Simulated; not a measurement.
# 2 structures of CuAu: ranking of polymorphs by energy in Python

Which structure of CuAu is lowest? Wanted for 2 structures of CuAu: a ranking of polymorphs by energy.

Computed with an electronic-structure code, driven from Python. Level of theory: DFT LDA, plane waves, PAW.

## Step 1: The system

CuAu P4/mmm: The structure is tetragonal, space group P4/mmm (No. 123). The conventional cell has a = 2.811 Å, b = 2.811 Å, c = 3.685 Å, α = 90.00°, β = 90.00°, γ = 90.00°. Around Cu (site symmetry 4/mmm) lie 8 Au at 2.71 Å and 4 Cu at 2.81 Å. Au (site symmetry 4/mmm) is surrounded by 8 Cu at 2.71 Å and 4 Au at 2.81 Å.

CuAu R-3m: The structure is trigonal, space group R-3m (No. 166). Conventional cell: a = 2.886 Å, b = 2.886 Å, c = 12.769 Å, α = 90.00°, β = 90.00°, γ = 120.00°. Around Cu (site symmetry -3m) lie 6 Au at 2.70 Å and 6 Cu at 2.89 Å. Au (site symmetry -3m) has 6 Cu at 2.70 Å and 6 Au at 2.89 Å as nearest neighbours.

No structure file is read: the coordinates are typed or built in the script.

## Step 2: The script

Contents of polymorphs.py:

```python
'''Polymorphs of CuAu, after relaxing atoms and volume at fixed cell shape.'''

import csv
import warnings

import dft as az
import numpy as np

TOLERANCE = 1e-05
K_SPACING = 0.3
OCCUPATIONS = 'fermi_dirac'
WIDTH_EV = 0.1

PHASES = {
    'P4/mmm': (
        [(2.810749, 0.0, 0.0), (0.0, 2.810749, 0.0), (0.0, 0.0, 3.685)],
        [
            ('Cu', (0.5, 0.5, 0.5)),
            ('Au', (0.0, 0.0, 0.0)),
        ],
    ),
    'R-3m': (
        [(1.443057, 0.833149, 4.256171), (-1.443057, 0.833149, 4.256171), (0.0, -1.666299, 4.256171)],
        [
            ('Cu', (0.5, 0.5, 0.5)),
            ('Au', (0.0, 0.0, 0.0)),
        ],
    ),
}


def build(vectors, sites):
    crystal = az.Crystal(lattice=az.Lattice.of(vectors))
    for symbol, position in sites:
        crystal = crystal.atom(symbol, position)
    return crystal


def ground_state(name, crystal):
    calc = crystal.calculation()
    calc = calc.basis(39 * az.Ry)
    calc = calc.scf(tolerance=TOLERANCE).functional(az.Functional.LDA)
    calc = calc.kpoints(spacing=K_SPACING)
    calc = calc.occupations(OCCUPATIONS, width=WIDTH_EV)
    calc = calc.stress()
    calc = calc.band_table()
    calc = calc.relax(force_tolerance=0.02, max_steps=40, fix_cell=['shape'])
    return calc.run(threads=1, pin='off')


def volume_per_atom(outcome):
    return abs(np.linalg.det(outcome.lattice.cell_ang)) / len(outcome.lattice.sites)


def pressure_gpa(outcome):
    return float(np.trace(outcome.report['stress_gpa']) / 3)

warnings.simplefilter('ignore', az.DeckWarning)

phases = {name: build(*cell) for name, cell in PHASES.items()}

done = {}
for name, crystal in phases.items():
    try:
        done[name] = ground_state(name, crystal)
    except az.NonConvergedError as error:
        print(name, 'did not converge:', str(error)[:120])

energy = {name: o.report['energy_sigma0_ev'] / len(o.lattice.sites) for name, o in done.items()}
lowest = min(energy.values())
rows = [(name, len(o.lattice.sites), 1000 * (energy[name] - lowest), volume_per_atom(o), pressure_gpa(o)) for name, o in done.items()]
rows.sort(key=lambda row: row[2])
with open('polymorphs.csv', 'w', newline='') as handle:
    writer = csv.writer(handle)
    writer.writerow(['phase', 'atoms', 'dE (meV/atom)', 'V (A^3/atom)', 'P (GPa)'])
    writer.writerows([round(v, 4) if isinstance(v, float) else v for v in row] for row in rows)
print(open('polymorphs.csv').read())
```

## Step 3: The input behind the calls

The engine receives this input (first run):

```yaml
crystal:
  lattice:
    - [2.810749, 0.0, 0.0]
    - [0.0, 2.810749, 0.0]
    - [0.0, 0.0, 3.685]
  atoms:
    - { symbol: Cu, position: [0.5, 0.5, 0.5] }
    - { symbol: Au, position: [0.0, 0.0, 0.0] }
basis:
  ecutwfc: 530.622031796766
kpoints:
  mp_grid:
    kspacing: 0.3
hamiltonian:
  xc: lda
scf:
  convergence:
    dr2_threshold: 1.0e-05
  occupations:
    method: fermi_dirac
    width: 0.1
relax:
  f_tol: 0.02
  max_steps: 40
  cell:
    fix: [shape]
output:
  stress: true
  eigenvalues: true
```

## Step 4: Launch

Run with:

```bash
$ python polymorphs.py
```

Log:

```text
phase,atoms,dE (meV/atom),V (A^3/atom),P (GPa)
P4/mmm,2,0.0,13.812,-0.0061
R-3m,2,74.9709,14.0582,-0.0498
```

Run time: 35 s. Hardware: 1 thread of Arm Neoverse V2, shared host; peak memory 0.45 GiB.

## Step 5: What changed from run to run

The engine's inputs for the other runs:

Run 2, against run 1:

```diff
@@ -3,3 +3,3 @@
-    - [2.810749, 0.0, 0.0]
-    - [0.0, 2.810749, 0.0]
-    - [0.0, 0.0, 3.685]
+    - [1.443057, 0.833149, 4.256171]
+    - [-1.443057, 0.833149, 4.256171]
+    - [0.0, -1.666299, 4.256171]
```

## Step 6: What each run gave

The 2 runs, in the order started:

| run | space group at the end | energy from run 1 (meV/atom) | final volume (Å³/atom) | pressure (GPa) | SCF cycles in all | CPU time (s) |
| --- | --- | --- | --- | --- | --- | --- |
| 1 | P4/mmm | 0.00 | 13.81 | -0.01 | 30 | 14 |
| 2 | R-3m | 74.97 | 14.06 | -0.05 | 31 | 20 |

Energies are extrapolated to zero smearing width, as in the script. 

## Step 7: The relaxation of run 1, step by step

Step by step:

| step | E - E(step 1) (eV/cell) | largest force component (eV/Å) | pressure (GPa) | volume (Å³) |
| --- | --- | --- | --- | --- |
| 1 | 0.0000 | 0.0000 | -8.62 | 29.11 |
| 2 | -0.0333 | 0.0000 | 4.70 | 26.98 |
| 3 | -0.0423 | 0.0000 | -0.51 | 27.70 |
| 4 | -0.0424 | 0.0000 | -0.01 | 27.62 |
| 5 | -0.0423 | 0.0000 | -0.01 | 27.62 |

Step 1 is the start. Step 5 repeats the geometry before it on a plane-wave basis chosen anew for that cell, so its energy need not be comparable with the rows above.

|  | before | after | change |
| --- | --- | --- | --- |
| a (Å) | 2.811 | 2.762 | -1.7 % |
| b (Å) | 2.811 | 2.762 | -1.7 % |
| c (Å) | 3.685 | 3.621 | -1.7 % |
| volume (Å³/atom) | 14.56 | 13.81 | -5.1 % |
| shortest distance (Å) | 2.710 | 2.663 | -1.7 % |
| space group (0.01 Å) | P4/mmm | P4/mmm | same |

Forces and stress were held to the start's 16 operations: a distortion of lower symmetry was not tested.

## Step 8: The relaxation of run 2, step by step

Relaxation path:

```
step  E - E(step 1) (eV/cell)  largest force component (eV/Å)  pressure (GPa)  volume (Å³)
   1                   0.0000                          0.0000          -12.87        30.70
   2                  -0.0691                          0.0000           10.97        26.70
   3                  -0.1131                          0.0000           -1.86        28.40
   4                  -0.1148                          0.0000           -0.05        28.12
   5                  -0.1147                          0.0000           -0.05        28.12
```

Step 1 is the start. Step 5 repeats the geometry before it on a plane-wave basis chosen anew for that cell, so its energy need not be comparable with the rows above.

Lengths and angles in the start's conventional setting:

|  | before | after | change |
| --- | --- | --- | --- |
| a (Å) | 2.886 | 2.803 | -2.9 % |
| b (Å) | 2.886 | 2.803 | -2.9 % |
| c (Å) | 12.769 | 12.399 | -2.9 % |
| volume (Å³/atom) | 15.35 | 14.06 | -8.4 % |
| shortest distance (Å) | 2.703 | 2.625 | -2.9 % |
| space group (0.01 Å) | R-3m | R-3m | same |

Forces and stress were held to the start's 12 operations: a distortion of lower symmetry was not tested.

## Step 9: Summary of results

| quantity | value |
| --- | --- |
| runs compared | 2 |
| lowest | run 1 (P4/mmm) |
| next above it by | 75.0 meV/atom |
| moves of the relaxation of run 1 | 3 |
| energy gained in run 1 (ahead of the last change of basis) | 21.2 meV/atom |
| last largest force component of run 1 | 0.0000 eV/Å |
| relaxed conventional cell of run 1 | a = 2.762 Å, b = 2.762 Å, c = 3.621 Å, α = 90.00°, β = 90.00°, γ = 90.00° |
| space group at the end of run 1 | P4/mmm |
| moves of the relaxation of run 2 | 3 |
| energy gained in run 2 (ahead of the last change of basis) | 57.4 meV/atom |
| last largest force component of run 2 | 0.0000 eV/Å |
| relaxed conventional cell of run 2 | a = 2.803 Å, b = 2.803 Å, c = 12.399 Å, α = 90.00°, β = 90.00°, γ = 120.00° |
| space group at the end of run 2 | R-3m |

**Reading.** By space group at the end of each run: P4/mmm (+0 meV an atom, 13.8 Å³) and R-3m (+75 meV an atom, 14.1 Å³). In run 1, the volume shrank by 5.1 % over 3 moves, and the space group stayed P4/mmm. In run 2, the volume shrank by 8.4 % over 3 moves, and the space group stayed R-3m. Reading the output:
- For the metals among these cells the mesh is coarse, so their volumes and pressures are rough.
- The program warned that this SCF threshold is loose for forces or stresses.
- Atoms and volume are relaxed with the cell's shape held, which in cells of lower than cubic symmetry can hide stresses and shift volumes.
- Pressure is positive in compression.
- Spin-orbit coupling, which matters for elements this heavy, is left out.
- The ranking holds among these structures alone, at zero temperature; the ground state may be another structure. Differences under about 40 meV an atom lie within the error of mesh and functional.
